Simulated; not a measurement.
# GaN: Cu on a Ga site, part 2 of 4

Aim: put Cu on a Ga site into a supercell of GaN, relax it, and see where its spin, its levels and any extra charge sit.

DFT PBE, scalar-relativistic, plane waves, PAW.

**4. The neutral defect**

The COD entry's cell or inner coordinates are ideal or old and differ from later refinements, so a difference from it is no clean test against experiment.

input.yaml

```yaml
crystal:
  lattice:
    - [-4.77, 2.753961, 5.166]
    - [4.77, -2.753961, 5.166]
    - [4.77, 8.261882, -5.166]
  atoms:
    - { symbol: Cu, position: [0.8341715244, 0.1681871421, 0.0004528248], spin: 0.65 }
    - { symbol: Ga, position: [0.3322802178, 0.6644175559, 8.8736e-06] }
    - { symbol: Ga, position: [0.1661963759, -0.0004003619, 0.1659534347] }
    - { symbol: Ga, position: [0.6674180264, 0.4981897152, 0.1662275693] }
    - { symbol: Ga, position: [0.5002702538, 0.833173422, 0.3333052188] }
    - { symbol: Ga, position: [-0.0003931434, 0.3335268698, 0.3324282351] }
    - { symbol: Ga, position: [0.8332640335, 0.6668206407, 0.5002388496] }
    - { symbol: Ga, position: [0.3329730964, 0.1665280785, 0.4996054623] }
    - { symbol: Ga, position: [0.1664213624, 0.4999833541, 0.6665019812] }
    - { symbol: Ga, position: [0.6668793309, 0.0010419089, 0.6674789729] }
    - { symbol: Ga, position: [0.5006401382, 0.3321520027, 0.8333510762] }
    - { symbol: Ga, position: [-0.0004247334, 0.8338689777, 0.8341779224] }
    - { symbol: Ga, position: [0.4163303019, 0.0822010503, -1.48064e-05] }
    - { symbol: Ga, position: [0.9161094419, 0.5815475249, 4.43603e-05] }
    - { symbol: Ga, position: [0.7488979336, 0.916338712, 0.1657608058] }
    - { symbol: Ga, position: [0.2500701997, 0.4154647064, 0.1666599362] }
    - { symbol: Ga, position: [0.083070701, 0.7495955537, 0.3329634134] }
    - { symbol: Ga, position: [0.5834937813, 0.2499074053, 0.3335979571] }
    - { symbol: Ga, position: [0.4168022143, 0.5834865499, 0.5003175523] }
    - { symbol: Ga, position: [0.9165763374, 0.0830991649, 0.499757746] }
    - { symbol: Ga, position: [0.7500053992, 0.4167092644, 0.6670431183] }
    - { symbol: Ga, position: [0.2496154533, 0.9162723524, 0.6664825594] }
    - { symbol: Ga, position: [0.0831221759, 0.2486560011, 0.8332870514] }
    - { symbol: Ga, position: [0.5832174226, 0.7506259288, 0.83412532] }
    - { symbol: "N", position: [0.0261680351, 0.3572347747, 9.29694e-05], spin: 0.16 }
    - { symbol: "N", position: [0.520062076, 0.8534499724, -4.10805e-05] }
    - { symbol: "N", position: [0.3554230514, 0.1877060941, 0.1670866541] }
    - { symbol: "N", position: [0.8546828857, 0.6881030519, 0.1665095194] }
    - { symbol: "N", position: [0.6884509345, 0.0217512568, 0.3332957319] }
    - { symbol: "N", position: [0.1888842382, 0.5219243814, 0.3335217802] }
    - { symbol: "N", position: [0.0217094153, 0.8549732167, 0.4997755745] }
    - { symbol: "N", position: [0.5219393189, 0.3552492758, 0.5002346345] }
    - { symbol: "N", position: [0.3549909447, 0.6884733041, 0.666801577] }
    - { symbol: "N", position: [0.855201505, 0.1884077048, 0.6665071937] }
    - { symbol: "N", position: [0.6881935261, 0.521634663, 0.8335118847] }
    - { symbol: "N", position: [0.1879788013, 0.0205077683, 0.8329618973] }
    - { symbol: "N", position: [0.6006774076, 0.2713965809, -0.000475102], spin: 0.17 }
    - { symbol: "N", position: [0.1047552605, 0.7709730784, -3.63227e-05] }
    - { symbol: "N", position: [0.9396422689, 0.1037800627, 0.168491717], spin: 0.19 }
    - { symbol: "N", position: [0.4393799375, 0.6046394331, 0.1673459407] }
    - { symbol: "N", position: [0.2718757191, 0.938095468, 0.3331645244] }
    - { symbol: "N", position: [0.7719595935, 0.4385356884, 0.3336278688] }
    - { symbol: "N", position: [0.6052604495, 0.7721787043, 0.500302885] }
    - { symbol: "N", position: [0.1048851188, 0.2717961914, 0.4996318302] }
    - { symbol: "N", position: [0.9383341884, 0.605155275, 0.6668400863] }
    - { symbol: "N", position: [0.4380069934, 0.1048522431, 0.6662087835] }
    - { symbol: "N", position: [0.2714787372, 0.4373917559, 0.8324677232] }
    - { symbol: "N", position: [0.7706064665, 0.9362333331, 0.8319081519], spin: 0.19 }
magnetization:
  spin_polarized: true
basis:
  ecutwfc: 420
  fft_grid_basis: typed
kpoints:
  mp_grid: { grid: [2, 2, 2] }
hamiltonian:
  xc: pbe
  pseudopotentials: { kind: paw }
scf:
  occupations: { method: gaussian, width: 0.05 }
output:
  forces: true
  stress: false
  eigenvalues: true
  bader: true
  write_density: true
  volumetric_format: npy
  populations: true
```

Run with:

```bash
dft run input.yaml --threads 8 --pin off --max-ram 16384MiB --backend cpu --events-out ev --progress --plain --runs-dir out
```

Output:

```text
Warning: RAYON_NUM_THREADS=8 ignored (pool sized by the plan → 8); use --threads N
Engine: dft, x86_64-unknown-linux-gnu
Pseudopotentials: kind: paw
Pseudopotential: Cu, paw, valence charge 19, recommended cutoff 420 eV (normal), Cu.paw
Pseudopotential: Ga, paw, valence charge 13, recommended cutoff 420 eV (normal), Ga.paw
Pseudopotential: N, paw, valence charge 5, recommended cutoff 420 eV (normal), N.paw
Functional definition: PBE
  parameter kappa = 0.804
  parameter beta = 0.06672455060314922
  exchange = pbe_x(kappa = kappa, mu = beta*pi^2/3)
  correlation = pbe_c(beta = beta)
Crystal: 48 atoms, lattice volume = 542.901 Å³
Basis set: ecut = 420 eV, 10589 PW (Γ), exchange–correlation on 108×108×150 points (8 copies of the dense FFT grid, shifted against one another)
Bands: 268, of which v1, the nominal top of the filled ones, is band 219 counted from 1 (218 counted from 0)
Symmetry: 1 space group operations
Space group: P1 (ITA 1), of the structure as read, at distance tolerance 8.2e-5 Å
Magnetic group: BNS 1.1 (UNI 1), of the structure as read, at distance tolerance 8.2e-5 Å
k-points: 8
Non-local potential: Cu, projectors of the file, l = 0: 3, l = 1: 2, l = 2: 3, l = 3: 1
Non-local potential: Ga, projectors of the file, l = 0: 2, l = 1: 2, l = 2: 3, l = 3: 1
Non-local potential: N, projectors of the file, l = 0: 2, l = 1: 2, l = 2: 1
PAW form: soft (Blöchl's): semilocal exchange-correlation on the pseudo side does not see the compensation charge
PAW one-centre angular grid: Cu, 590 points (default); XC on 64 Gauss nodes
PAW one-centre angular grid: Ga, 590 points (default); XC on 64 Gauss nodes
PAW one-centre angular grid: N, 110 points (default); XC on 64 Gauss nodes
Initial density: superposition of atomic densities (chi_scale 0.1, normalization cell, long waves kept (reshape's long-wave potential 0.01 eV rms))
Starting moments: Σ|m| = 1.36 μB on 5 of 48 sites
Initial wavefunctions: pseudopotential atomic-orbital guess
Functional: x = pbe(κ = 0.804, μ = 0.2195149727645171), c = pbe(β = 0.06672455060314922)
SCF iter   1: F=—  HF=-102885.685280 eV  |F-HF|=—  |Δ(HF+E_count)|=         —  Δρ=7.80e-2 (↑5.45e-2 ↓7.80e-2)  dr2=8.33e1  dr2_m=2.46e0  M=2.069 μB ∫|m|=2.099 μB  β_m=0.30  ethr=3.10e-3  ⟨swp⟩=5.8  Hψ=14289  notcnv=0  defer=46
preconditioner: auto → Kerker (q_TF=auto, 2.632 Å⁻¹)  [metal: Δε(μ)=0.027 eV  Ē_g=16.645 eV  σ=0.050 eV  W_gap=0.29  n_scr=166 (ndim 8)  ℏωp=33.0 eV  f_vac=0.000  D(μ)=21.41/eV (n_scr^D=180)]
spin=Collinear: Kerker preconditioning applied to the charge; magnetization (m = ρ↑ − ρ↓) channel mixes plain (no charge-response kernel on spin).
SCF iter   2: F=—  HF=-102873.697080 eV  |F-HF|=—  |Δ(HF+E_count)|=    1.20e1  Δρ=3.61e-2 (↑3.36e-2 ↓3.61e-2)  dr2=2.21e1  dr2_m=2.52e-1  M=2.000 μB ∫|m|=2.010 μB  β_m=0.30  ethr=3.10e-3  ⟨swp⟩=2.2  Hψ=8592  notcnv=0  defer=646
preconditioner: auto → Resta (q_TF=auto, 2.632 Å⁻¹)  ε∞=5.0  [insulator: Δε(μ)=0.114 eV  Ē_g=16.624 eV  σ=0.050 eV  W_gap=0.80  n_scr=166 (ndim 8)  ℏωp=33.0 eV  f_vac=0.000  D(μ)=6.54/eV (n_scr^D=32)  ε∞_Penn≈5.0]
spin=Collinear: Resta preconditioning applied to the charge; magnetization (m = ρ↑ − ρ↓) channel mixes plain (no charge-response kernel on spin).
[... 7 lines left out ...]
spin-set hold released at iteration 8 (site moments contracting): the magnetisation degrees of freedom join the quasi-Newton model from the next iteration; the mixer history was flushed
[... 6 lines left out ...]
SCF iter  15: F=—  HF=-102867.628211 eV  |F-HF|=—  |Δ(HF+E_count)|=   4.65e-4  Δρ=2.85e-5 (↑5.30e-6 ↓2.85e-5)  dr2=4.36e-6  dr2_m=9.29e-7  M=2.000 μB ∫|m|=2.090 μB  β_m=0.80  ethr=2.56e-9  ⟨swp⟩=2.0  Hψ=7148  notcnv=0  defer=658
SCF iter  16: F=—  HF=-102867.628212 eV  |F-HF|=—  |Δ(HF+E_count)|=   8.70e-7  Δρ=2.70e-5 (↑6.80e-6 ↓2.70e-5)  dr2=4.79e-6  dr2_m=5.97e-7  M=2.000 μB ∫|m|=2.090 μB  β_m=0.71  ethr=9.95e-10  ⟨swp⟩=2.0  Hψ=5934  notcnv=0  defer=658
SCF iter  17: F=-102867.628211 eV  HF=-102867.628212 eV  |F-HF|=1.17e-7  |Δ(HF+E_count)|=   4.37e-7  Δρ=2.79e-6 (↑1.86e-6 ↓2.79e-6)  dr2=8.52e-8  dr2_m=3.78e-9  M=2.000 μB ∫|m|=2.090 μB  ethr=2.28e-11  ⟨swp⟩=11.2  Hψ=23642  notcnv=0
SCF 1 converged in 17 iterations: F = -102867.628211 eV  dr2 = 8.52e-8
SCF converged after 17 iterations
Magnetization: 2.0000 μB (220.0000 up, 218.0000 down)
Absolute magnetization: 2.0926 μB (∫|ρ↑−ρ↓|, with the PAW one-centre terms)
Spin contamination: 0.0037 ħ² per cell (⟨S²⟩ above its minimum at these occupations)
Per-site moments (μB) at R_I (Å): [(0.6536623528259176, 0.81207639732943), (8.482328233592638e-5, 0.8015854181853593), (0.0027557989283326792, 0.7972502504895751), (0.003458868345413084, 0.7972712410321002), (0.0013800611010797044, 0.8005166759143996), (0.0028995315284344562, 0.798017718497957), (0.00021562089982678592, 0.8012725868801421), (0.00022693298850729954, 0.8013557175718156), (0.001382635378192415, 0.8005676401993588), (0.0028664463236983445, 0.7980345051813372), (0.0033739199903673575, 0.7963738368594038), (0.00280885204262555, 0.7981105475019084), (0.0022305828054038014, 0.7970690798673365), (0.002931499763194013, 0.797790651531451), (0.0024141573797341128, 0.7999250708606594), (0.0022103229933766273, 0.7949775501113953), (0.0001405604441926345, 0.8012724403022525), (0.00014805958184313243, 0.8005913918454175), (9.01646846463381e-5, 0.8011823723638932), (9.472360169530023e-5, 0.8008819447871678), (0.00013802956815848078, 0.8011006371491263), (0.00014719253317040681, 0.800575432796538), (0.0023126086037604235, 0.7953505642639451), (0.0023985134986540153, 0.7996286856754308), (0.15906292086660503, 0.7949775501113953), (0.011750493819358835, 0.7999250708606594), (0.01334405107123659, 0.8005913918454175), (0.013852466593167257, 0.8010312016452388), (0.01038875617055804, 0.8008704675936884), (0.005731077128377807, 0.8012767731141397), (0.002016768083018192, 0.8011305696898989), (0.0020350475970868343, 0.8014590796511363), (0.010211381720150526, 0.8008946818689933), (0.00576899296525622, 0.8014701499604765), (0.013973114190745208, 0.8011006371491263), (0.013059669515683754, 0.800575432796538), (0.1716848904052188, 0.7963738368594038), (0.01972880085165936, 0.800453383248845), (0.1918972259264581, 0.7972502504895751), (0.0327099819962528, 0.8005166759143996), (0.020314396476856605, 0.8014686824174142), (0.00804803268719527, 0.8005608692219661), (0.021141592443263427, 0.8012725868801421), (0.02124746988941374, 0.8013557175718156), (0.02063304071260089, 0.8014142037592064), (0.00824287712739644, 0.800587099487196), (0.032598556725634095, 0.8005676401993588), (0.19411789409404914, 0.7980345051813372)]
Free energy (F): -102867.628211 eV
Harris-Foulkes:  -102867.628212 eV  (|F-HF|=1.17e-7)
Internal energy: -102867.619953 eV  (E = F + TS)
E sigma→0 (E₀):  -102867.624082 eV
Entropy (-TS):   -0.008258 eV (-0.172 meV/atom)
Fermi energy:    10.283254 eV
--- Per-component energies (eV) ---
  E_band       = -531.282910
  E_kinetic    = 6120.071166
  E_local      = -50086.159613  (includes V_loc(G=0)·N_el)
  E_nonlocal   = 11340.797479
  E_hartree    = 22943.389757
  E_xc         = -3114.782439
  E_vxc        = -3280.835213  (∫ρ·V_xc dr)
  E_paw        = -50548.834425  (= ΣΔE_a)
  E_vpaw       = -10511.942666  (= ΣTr[D̂ρ^β])
  E_aug_tail   = 0.000942  (compensation charges beyond the density's cutoff)
  E_ewald      = -39522.102821
  E_smearing   = -0.008258  (= −TS)
  E_closure    = 0.000000  (closes the sum)
  Σ components = -102867.628211   (vs F -102867.628211, Δ=0.00e0)
--- Forces (eV/Å), atoms counted from 1 ---
  atom   1  Cu     0.00140138    -0.01889142    -0.01136956
  atom   2  Ga    -0.00764594    -0.01245158    -0.00074182
  atom   3  Ga     0.00384515    -0.00419524    -0.01136727
  atom   4  Ga     0.00340283    -0.00221444     0.00384398
  atom   5  Ga     0.01240874     0.00068557     0.00147927
  atom   6  Ga    -0.00325686     0.00892973    -0.00731505
  atom   7  Ga     0.00214882    -0.00142306     0.00308541
  atom   8  Ga    -0.00020931     0.00315461    -0.00224330
  atom   9  Ga    -0.00635405     0.01300103     0.00346678
  atom  10  Ga     0.01125915    -0.00653075     0.00264199
  atom  11  Ga    -0.00249925    -0.00369637    -0.00525986
  atom  12  Ga    -0.00398140     0.00319166     0.00811188
  atom  13  Ga    -0.00803652    -0.01364437     0.00518412
  atom  14  Ga    -0.00049157    -0.00259791    -0.00042103
  atom  15  Ga    -0.00476855     0.00783734     0.01211629
  atom  16  Ga    -0.00006987     0.00887963    -0.00125909
  atom  17  Ga     0.00619058    -0.00223704     0.00594897
  atom  18  Ga     0.00229219     0.00293327    -0.01028012
  atom  19  Ga    -0.00208043     0.00587497    -0.00338145
  atom  20  Ga     0.00166257    -0.00263889     0.00209195
  atom  21  Ga    -0.00515645    -0.00083853    -0.00404382
  atom  22  Ga    -0.00279192     0.00384011     0.00733711
  atom  23  Ga     0.00013903     0.00439989     0.00802132
  atom  24  Ga     0.01644864     0.00380402    -0.01554623
  atom  25  N      0.01178016     0.00269646     0.00561080
  atom  26  N     -0.00171851     0.00326197     0.00029402
  atom  27  N      0.00351688     0.00133335    -0.00257465
  atom  28  N     -0.00740956     0.00259988    -0.00204252
  atom  29  N     -0.00492583    -0.00756047    -0.00347974
  atom  30  N     -0.00441324    -0.00604554     0.00065838
  atom  31  N     -0.00424505    -0.00315043    -0.00231838
  atom  32  N     -0.00193022    -0.00633470     0.00349342
  atom  33  N     -0.00850289    -0.00599638     0.00524334
  atom  34  N     -0.00275720    -0.00425693    -0.00036314
  atom  35  N      0.00275899    -0.00101209     0.00710623
  atom  36  N      0.00177042    -0.00148782    -0.00092579
  atom  37  N      0.01421274     0.02413952     0.00486353
  atom  38  N      0.00153768     0.00448092    -0.00030846
  atom  39  N      0.01032525    -0.00293671     0.00467157
  atom  40  N      0.01062849    -0.00322203    -0.00556955
  atom  41  N     -0.00251652     0.00273807    -0.00201555
  atom  42  N     -0.00171966    -0.00215295     0.00254109
  atom  43  N     -0.00144046     0.00849700    -0.00398143
  atom  44  N      0.00488603     0.00061790     0.00402759
  atom  45  N      0.00396252    -0.00340253     0.00179421
  atom  46  N     -0.00166662    -0.00151665    -0.00024180
  atom  47  N      0.00104570     0.00368261    -0.00467617
  atom  48  N     -0.03704133    -0.00014356    -0.00191785
  max |Σ_I F_I| component: 1.04e-5 eV/Å
--- Band table (eV; the first three rows and the last of 16) ---
[... 4 lines left out ...]
--- Löwdin populations: 48 sites ---
  site symbol       q [e]    m [muB]
     0     Cu     17.8155     0.5966
     1     Ga     12.2209    -0.0035
     2     Ga     12.2385    -0.0045
     3     Ga     12.2409    -0.0036
     4     Ga     12.2251    -0.0001
     5     Ga     12.2394    -0.0039
     6     Ga     12.2234    -0.0015
     7     Ga     12.2234    -0.0015
     8     Ga     12.2250    -0.0001
     9     Ga     12.2385    -0.0039
    10     Ga     12.2400    -0.0038
    11     Ga     12.2385    -0.0044
    12     Ga     12.2363    -0.0041
    13     Ga     12.2392    -0.0022
    14     Ga     12.2371    -0.0041
    15     Ga     12.2369    -0.0038
    16     Ga     12.2235    -0.0013
    17     Ga     12.2236    -0.0010
    18     Ga     12.2236    -0.0013
    19     Ga     12.2234    -0.0013
    20     Ga     12.2237    -0.0014
    21     Ga     12.2236    -0.0010
    22     Ga     12.2368    -0.0036
    23     Ga     12.2370    -0.0041
    24      N      5.7973     0.2324
    25      N      5.7369     0.0162
    26      N      5.7371     0.0175
    27      N      5.7365     0.0183
    28      N      5.7372     0.0137
    29      N      5.7380     0.0077
    30      N      5.7385     0.0027
    31      N      5.7384     0.0027
    32      N      5.7372     0.0135
    33      N      5.7380     0.0077
    34      N      5.7364     0.0185
    35      N      5.7372     0.0171
    36      N      5.7916     0.2499
    37      N      5.7370     0.0263
    38      N      5.7768     0.2835
    39      N      5.7336     0.0434
    40      N      5.7353     0.0267
    41      N      5.7382     0.0106
    42      N      5.7347     0.0280
    43      N      5.7346     0.0281
    44      N      5.7352     0.0272
    45      N      5.7382     0.0109
    46      N      5.7337     0.0432
    47      N      5.7751     0.2869
  spilling = 0.002269 (of n_electrons = 438.000000)
--- Bader charges: 48 sites ---
  site symbol  charge [e]  shift [e]    m [muB]
     0     Cu      0.9334     0.0065     0.7024
     1     Ga      1.5722     0.0123    -0.0010
     2     Ga      1.5700     0.0126     0.0028
     3     Ga      1.5684     0.0125     0.0041
     4     Ga      1.5684     0.0124     0.0020
     5     Ga      1.5695     0.0125     0.0033
     6     Ga      1.5715     0.0124    -0.0003
     7     Ga      1.5715     0.0124    -0.0003
     8     Ga      1.5685     0.0124     0.0020
     9     Ga      1.5698     0.0125     0.0032
    10     Ga      1.5692     0.0126     0.0039
    11     Ga      1.5696     0.0126     0.0030
    12     Ga      1.5719     0.0126     0.0019
    13     Ga      1.5702     0.0125     0.0041
    14     Ga      1.5709     0.0126     0.0028
    15     Ga      1.5720     0.0126     0.0021
    16     Ga      1.5716     0.0124    -0.0003
    17     Ga      1.5720     0.0124    -0.0002
    18     Ga      1.5716     0.0124    -0.0004
    19     Ga      1.5719     0.0124    -0.0004
    20     Ga      1.5716     0.0124    -0.0003
    21     Ga      1.5721     0.0124    -0.0002
    22     Ga      1.5720     0.0126     0.0024
    23     Ga      1.5707     0.0126     0.0027
    24      N     -1.4608     0.0118     0.2043
    25      N     -1.5592     0.0127     0.0140
    26      N     -1.5637     0.0124     0.0156
    27      N     -1.5628     0.0123     0.0166
    28      N     -1.5664     0.0123     0.0124
    29      N     -1.5669     0.0124     0.0067
    30      N     -1.5702     0.0124     0.0023
    31      N     -1.5701     0.0123     0.0023
    32      N     -1.5665     0.0123     0.0122
    33      N     -1.5669     0.0124     0.0067
    34      N     -1.5628     0.0123     0.0167
    35      N     -1.5637     0.0124     0.0153
    36      N     -1.4539     0.0117     0.2194
    37      N     -1.5611     0.0123     0.0237
    38      N     -1.4382     0.0116     0.2456
    39      N     -1.5562     0.0122     0.0397
    40      N     -1.5620     0.0123     0.0244
    41      N     -1.5660     0.0124     0.0093
    42      N     -1.5615     0.0122     0.0255
    43      N     -1.5614     0.0122     0.0256
    44      N     -1.5619     0.0123     0.0248
    45      N     -1.5659     0.0124     0.0095
    46      N     -1.5562     0.0122     0.0396
    47      N     -1.4362     0.0117     0.2481
  estimated error of the sums over rays = 4.6e-4 e
```

Wall time 100 s (8 threads of Intel Xeon 6975P-C (Granite Rapids), shared host); peak memory 5.7 GiB.

Spin density, up less down.

Spin density, up less down in a lattice plane of the grid's cell (edges 7.55 and 7.55 Å, at 0.000 of the third edge), which holds Cu and Ga and N.

Ten even steps from '0' (-0.01 e/Å³) to '9' (2.22 e/Å³):
```
000000000000000000000000
000000000000000000000000
000000000000000000000000
000000000000000000000000
000000000000000000000000
000000000000000000000000
000000000000000000000000
000000000000000000000000
000000000000000000000000
000000000000000000000000
000000000000000000000000
000000000000000000000000
100000000000000000000000
100000000000000000000000
000000000000000100000000
000000000000000000037300
000000000000000000049400
000000000000000000011000
000000000000000000000000
000000000000000000000000
```
Columns run along the first of these edges and rows up along the second, over one cell in 24 and 20 even steps from the bottom left corner. Atoms in the plane (fractional): Cu at (0.83, 0.17), Ga at (0.33, 0.66), Ga at (0.42, 0.08), Ga at (0.92, 0.58), N at (0.03, 0.36), N at (0.52, 0.85), N at (0.60, 0.27), N at (0.10, 0.77).

> What does the spin density show?

- The supercell carries 2.0 μB.
- The unpaired spin is localised: about 85 % lies on the atoms within 3.2 Å of the site, which are 35 % of all atoms; mostly on the Cu atom at the site (35 %) and four N atoms 2.0 Å from the site (45 % together).

Density of the defect cell less that of the perfect one in a lattice plane of the grid's cell (edges 7.55 and 7.55 Å, at 0.000 of the third edge), which holds Cu and Ga and N.

Ten even steps from '0' (-2.01 e/Å³) to '9' (13.75 e/Å³):
```
111111111111111111111111
111111111111111111111111
111111111111111111111111
111111111111111111111111
111111111111111111111111
111111110011111111111111
111111122111111111111101
111111111111111111111100
111111111111111111111121
111111111111111111111111
111111111111111111111111
111111111111111111111111
111111111111111111111111
111111111111111111111111
111111111111111111112211
111111111111111111159621
111111111111111111269621
111111111100111111123211
111111111111111111111111
111111111111111111111111
```
Columns run along the first of these edges and rows up along the second, over one cell in 24 and 20 even steps from the bottom left corner. Atoms in the plane (fractional): Cu at (0.83, 0.17), Ga at (0.33, 0.66), Ga at (0.42, 0.08), Ga at (0.92, 0.58), N at (0.03, 0.36), N at (0.52, 0.85), N at (0.60, 0.27), N at (0.10, 0.77).

(Continued in part 3 of 4.)
